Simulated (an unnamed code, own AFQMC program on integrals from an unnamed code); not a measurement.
# The sulfur atom (triplet): AFQMC on the coupled-cluster ladder, cc-pVTZ, part 2 of 2

unnamed code, Gaussian basis, and an in-house AFQMC program on its integrals; all values are calculated; cc-pVTZ, frozen cores. Earlier steps stand in the parts before.

## (13) CCSDTQ on UHF

Input file in.yaml:

```yaml
crystal:
  periodic: [false, false, false]
  atoms:
    - {symbol: S, position_ang: [0.000000, 0.000000, 0.000000]}
basis:
  gaussian: {orbitals: cc-pVTZ}
magnetization: {spin_polarized: true, initial_magnetization: 2}
correlation: {method: ccsdtq, electrons: outside_noble_gas}
```

Launch:

```
$ dft run in.yaml --threads 1 --pin off --events-out ev --progress --plain --max-ram 16896MiB --backend cuda --devices 0, --max-vram 18GiB
```

The program printed:

```text
Functional definition: HF
  name "HF"
  cite "Fock, Z. Phys. 61, 126 (1930) doi:10.1007/BF01340294"
  parent pbe
  exchange = exact_x
  correlation = 0
306 factors; integrals over basis functions are off by at most 3.3e-8 eV
mean field evaluation 1: about -10816.5126 eV, gradient 5.4e0 eV
mean field evaluation 2: about -10816.5139 eV, gradient 5.4e0 eV
mean field evaluation 4: about -10816.7733 eV, gradient 6.0e-1 eV
mean field evaluation 8: about -10816.7783 eV, gradient 1.5e-3 eV
mean field evaluation 16: about -10816.7760 eV, gradient 1.9e-1 eV
mean field evaluation 32: about -10816.7783 eV, gradient 1.3e-6 eV
mean field evaluation 64: about -10816.7783 eV, gradient 1.5e-3 eV
mean field -10816.77825314 eV, -397.5092689271 hartree, gradient 8.0e-7 eV, S^2 2.011560; 4 other end points of the search recorded, 0 dependent functions left out
5 core orbitals not correlated: weight in the atoms' cores, before any rotation towards them, 1.000 or more for the frozen orbitals, at most 0.000 for the correlated occupied ones
reference -10816.77825314 eV, -397.5092689271 hartree; 4, 2 occupied and 25, 27 virtual orbitals, 306 factors
second order -3.17103570 eV of doubles, -0.00000000 eV of singles
cycle   1  -3.64444952 eV  change   -4.7e-1 eV  update   5.2e-2
cycle   2  -3.95339321 eV  change   -3.1e-1 eV  update   2.1e-2
cycle   3  -3.93948845 eV  change    1.4e-2 eV  update   4.6e-3
cycle   4  -3.94568589 eV  change   -6.2e-3 eV  update   2.0e-3
cycle   5  -3.94461808 eV  change    1.1e-3 eV  update   5.4e-4
cycle   6  -3.94448435 eV  change    1.3e-4 eV  update   1.7e-4
cycle   7  -3.94477652 eV  change   -2.9e-4 eV  update   5.5e-5
cycle   8  -3.94479534 eV  change   -1.9e-5 eV  update   1.9e-5
cycle   9  -3.94476367 eV  change    3.2e-5 eV  update   5.9e-6
cycle  10  -3.94476519 eV  change   -1.5e-6 eV  update   2.0e-6
cycle  11  -3.94476508 eV  change    1.2e-7 eV  update   7.1e-7
Total energy: -10820.72301821 eV, -397.6542363698 hartree
```

It took 4.7 s on 1 × NVIDIA H100 80GB HBM3 with 1 thread of AMD EPYC 7R13 (Zen 3), shared host.

From the report: ⟨S²⟩ of the determinant 2.012 (pure triplet: 2.00); correlation -3.9448 eV; T1 0.010; largest double amplitude 0.06.

## (14) Phaseless AFQMC, CISD trial on UHF

It reads the integrals that the CCSD(T) run on this determinant wrote.

Launch:

```
$ afqmc ham --method phaseless --trial cisd --walkers 4000 --populations 20 --least-time 60 --time-step 0.005 --steps-per-block 50 --equilibration-blocks 28 --max-blocks 4000 --target-error 9e-05 --factor-cut 1e-05 --start spin_pure --seed 7617 --release-times 0.24,0.5,1,1.5 --release-step 0.02 --release-every 3 --taylor-order 6
```

The program printed:

```text
orbitals 29  electrons 4 2  factors 184 of 191
reference energy -397.50926892 Eh
CCSD correlation -0.13947186 Eh in 8 cycles, weight of the determinant in the CISD state 0.9320
energy of the start -397.648607 Eh
 block  time / (1/Eh)  mean weight  energy / Eh
     1     0.250  0.9999  -397.648577
     2     0.500  0.9999  -397.649760
     3     0.750  0.9999  -397.650921
     4     1.000  0.9999  -397.651854
     5     1.250  1.0000  -397.652619
     6     1.500  1.0000  -397.653272
     7     1.750  1.0001  -397.653544
     8     2.000  0.9999  -397.653830
     9     2.250  1.0001  -397.654041
    10     2.500  0.9999  -397.654163
    11     2.750  1.0001  -397.653963
    12     3.000  1.0000  -397.653961
    13     3.250  0.9998  -397.654115
    14     3.500  0.9998  -397.654051
    15     3.750  0.9999  -397.654172
    16     4.000  0.9998  -397.654005
    17     4.250  1.0000  -397.653898
    18     4.500  1.0001  -397.653772
    19     4.750  0.9999  -397.654234
    20     5.000  1.0001  -397.654126
    21     5.250  0.9998  -397.654313
    22     5.500  1.0001  -397.654022
    23     5.750  0.9999  -397.653786
    24     6.000  1.0001  -397.653882
    25     6.250  1.0001  -397.653498
    26     6.500  1.0000  -397.653686
    27     6.750  1.0000  -397.654121
    28     7.000  0.9997  -397.654035
    29     7.250  0.9999  -397.653914
    30     7.500  1.0001  -397.654061
    31     7.750  1.0003  -397.653967
    32     8.000  1.0002  -397.653312
    33     8.250  1.0002  -397.653843
    34     8.500  0.9999  -397.654103
    35     8.750  0.9998  -397.654124
    36     9.000  0.9999  -397.654219
    37     9.250  0.9999  -397.654061
    38     9.500  1.0000  -397.653800
    39     9.750  1.0000  -397.653607
    40    10.000  0.9998  -397.653933
    41    10.250  0.9999  -397.654166
    42    10.500  1.0001  -397.654010
    43    10.750  1.0001  -397.654089
    44    11.000  1.0000  -397.653712
    45    11.250  0.9999  -397.653863
    46    11.500  1.0003  -397.654310
    47    11.750  1.0001  -397.654307
    48    12.000  0.9999  -397.654108
    49    12.250  1.0002  -397.653959
    50    12.500  0.9998  -397.653813
    51    12.750  0.9998  -397.653617
    52    13.000  1.0000  -397.653568
    53    13.250  0.9998  -397.653726
    54    13.500  1.0000  -397.653600
    55    13.750  1.0001  -397.653580
    56    14.000  0.9996  -397.653892
    57    14.250  0.9998  -397.654024
    58    14.500  0.9999  -397.653990
    59    14.750  0.9997  -397.653687
    60    15.000  0.9998  -397.653538
    61    15.250  1.0002  -397.653966
    62    15.500  0.9999  -397.654099
    63    15.750  1.0001  -397.653960
    64    16.000  0.9999  -397.653928
    65    16.250  1.0003  -397.653729
    66    16.500  1.0000  -397.653734
    67    16.750  1.0001  -397.653822
    68    17.000  1.0001  -397.653744
    69    17.250  1.0002  -397.653845
    70    17.500  1.0001  -397.653809
    71    17.750  1.0002  -397.653852
    72    18.000  0.9999  -397.653864
    73    18.250  1.0002  -397.653838
    74    18.500  1.0002  -397.653604
    75    18.750  1.0000  -397.653853
    76    19.000  1.0002  -397.653730
    77    19.250  1.0001  -397.653817
    78    19.500  0.9997  -397.653957
error from the spread of 20 populations
released: time / (1/Eh)  energy / Eh  error  mean overlap
  0.24  -397.654059  0.000053  0.9993
  0.50  -397.654211  0.000085  0.9982
  1.00  -397.654114  0.000092  0.9968
  1.50  -397.654186  0.000049  0.9970
energy -397.653873 +/- 0.000053 Eh
```

Energy -10820.7131 ± 0.0014 eV. Caveats: constraint bias not in the error.

## (15) Phaseless AFQMC, single-determinant trial on UHF

It reads the integrals that the CCSD(T) run on this determinant wrote.

Launch:

```
$ afqmc ham --method phaseless --trial hf --walkers 4000 --populations 20 --least-time 40 --time-step 0.005 --steps-per-block 20 --equilibration-blocks 112 --max-blocks 4000 --target-error 0.00045 --factor-cut 1e-05 --start spin_pure --seed 5218 --taylor-order 6
```

The program printed:

```text
orbitals 29  electrons 4 2  factors 184 of 191
reference energy -397.50926892 Eh
CCSD correlation -0.13947186 Eh in 8 cycles, weight of the determinant in the CISD state 0.9320
energy of the start -397.509407 Eh
 block  time / (1/Eh)  mean weight  energy / Eh
     1     0.100  1.0005  -397.538590
     2     0.200  1.0007  -397.561029
     3     0.300  1.0011  -397.578485
     4     0.400  1.0010  -397.591635
     5     0.500  1.0008  -397.601846
     6     0.600  1.0007  -397.611168
     7     0.700  1.0005  -397.618788
     8     0.800  1.0005  -397.624065
     9     0.900  1.0004  -397.630070
    10     1.000  1.0003  -397.633000
    17     1.700  1.0000  -397.648240
    25     2.500  1.0002  -397.653171
    33     3.300  1.0001  -397.652961
    41     4.100  1.0001  -397.655570
    49     4.900  0.9999  -397.656440
    57     5.700  1.0001  -397.656193
    65     6.500  0.9998  -397.653765
    73     7.300  1.0002  -397.650512
    81     8.100  1.0000  -397.653621
    89     8.900  1.0004  -397.653691
    97     9.700  1.0001  -397.652544
   105    10.500  1.0000  -397.653483
   113    11.300  1.0002  -397.650107
   121    12.100  1.0001  -397.652918
   129    12.900  1.0000  -397.650054
   137    13.700  0.9999  -397.652737
   145    14.500  1.0002  -397.648659
   153    15.300  0.9999  -397.650608
   161    16.100  1.0001  -397.651875
   169    16.900  0.9999  -397.648813
   177    17.700  1.0000  -397.647704
   185    18.500  1.0002  -397.648022
   193    19.300  1.0003  -397.648388
   201    20.100  0.9999  -397.649586
   209    20.900  0.9999  -397.645963
   217    21.700  1.0001  -397.648367
   225    22.500  0.9999  -397.648989
   233    23.300  0.9999  -397.647349
   241    24.100  1.0000  -397.649198
   249    24.900  0.9999  -397.650289
   257    25.700  1.0001  -397.648650
   265    26.500  1.0001  -397.650066
   273    27.300  0.9999  -397.651335
   281    28.100  0.9996  -397.650137
   289    28.900  0.9998  -397.650760
   297    29.700  0.9997  -397.646122
   305    30.500  0.9999  -397.645916
   313    31.300  1.0001  -397.650890
   321    32.100  0.9997  -397.651329
   329    32.900  1.0001  -397.653239
   337    33.700  0.9998  -397.650536
   345    34.500  1.0001  -397.646281
error from the spread of 20 populations
energy -397.649654 +/- 0.000450 Eh
```

Energy -10820.5983 ± 0.0122 eV. Caveats: constraint bias not in the error.

## (16) Free-projection AFQMC, CISD trial on UHF

It reads the integrals that the CCSD(T) run on this determinant wrote.

Launch:

```
$ afqmc ham --method free --trial cisd --walkers 4000 --time-step 0.03 --max-blocks 4000 --target-error 0.00018 --factor-cut 1e-05 --seed 6227 --times 0,0.3,0.6,1.2,1.8,2.4,3.6,4.8,6 --taylor-order 8
```

The program printed:

```text
orbitals 29  electrons 4 2  factors 184 of 191
reference energy -397.50926892 Eh
CCSD correlation -0.13947186 Eh in 8 cycles, weight of the determinant in the CISD state 0.9320
repeat  energy at the last time / Eh  error
    10  -397.654140  0.000092
    20  -397.654103  0.000069
    30  -397.654163  0.000059
time / (1/Eh)  energy / Eh  error  mean overlap
  0.00  -397.648747  0.000010  1.0729
  0.30  -397.652183  0.000017  1.0719
  0.60  -397.653324  0.000021  1.0730
  1.20  -397.654014  0.000018  1.0733
  1.80  -397.654208  0.000031  1.0726
  2.40  -397.654225  0.000032  1.0750
  3.60  -397.654274  0.000035  1.0774
  4.80  -397.654279  0.000042  1.0776
  6.00  -397.654164  0.000057  1.0896
energy -397.654164 +/- 0.000057 Eh
```

Energy -10820.7211 ± 0.0016 eV. Caveats: remainder of the start not in the error.

## (17) All levels side by side

The full CI on restricted orbitals is not used as the yardstick for these unrestricted rows.

On the UHF determinant, counted from CCSDTQ (a yardstick, not exact):

```csv
level,energy (eV),from CCSDTQ (kcal/mol),statistical error (kcal/mol)
HF,-10816.7783,+90.97,
MP2,-10819.9493,+17.84,
CCSD,-10820.5735,+3.45,
CCSD(T),-10820.6989,+0.56,
CCSDT(Q),-10820.7227,+0.01,
CCSDTQ,-10820.7230,0.00,
"Phaseless AFQMC, CISD trial, step 0.005, 4000 walkers",-10820.7131,+0.23,0.03
"Phaseless AFQMC, single-determinant trial, step 0.005, 4000 walkers",-10820.5983,+2.88,0.28
"Free-projection AFQMC, CISD trial, step 0.03, 4000 walkers",-10820.7211,+0.05,0.04
```

The functionals' totals stand on their own zeros and serve differences with other points: PBE -10828.610 eV; r2SCAN -10832.568 eV; PBE0 -10829.592 eV; B3LYP -10833.906 eV; wB97M-V -10832.793 eV; B2PLYP -10830.059 eV.

## (18) Outcome

What follows sums up all 2 parts.

| quantity | value |
| --- | --- |
| CCSD(T) on UHF from CCSDTQ | +0.56 kcal/mol |
| Phaseless AFQMC, CISD trial on UHF from CCSDTQ | +0.23 ± 0.03 kcal/mol |
| Phaseless AFQMC, single-determinant trial on UHF from CCSDTQ | +2.88 ± 0.28 kcal/mol |
| Free-projection AFQMC, CISD trial on UHF from CCSDTQ | +0.05 ± 0.04 kcal/mol |

What this shows: On UHF the phaseless walk with the CISD trial lies +0.23 kcal/mol from CCSDTQ, 7 times its error bar. A single-determinant trial moves the result by +2.65 kcal/mol. Free projection has no constraint; at the last time it gives +0.05 ± 0.04 kcal/mol, and from a start that isn't spin pure other spins can mix in. Error bars are statistical and leave out the constraint, the time step and what remains of the start.
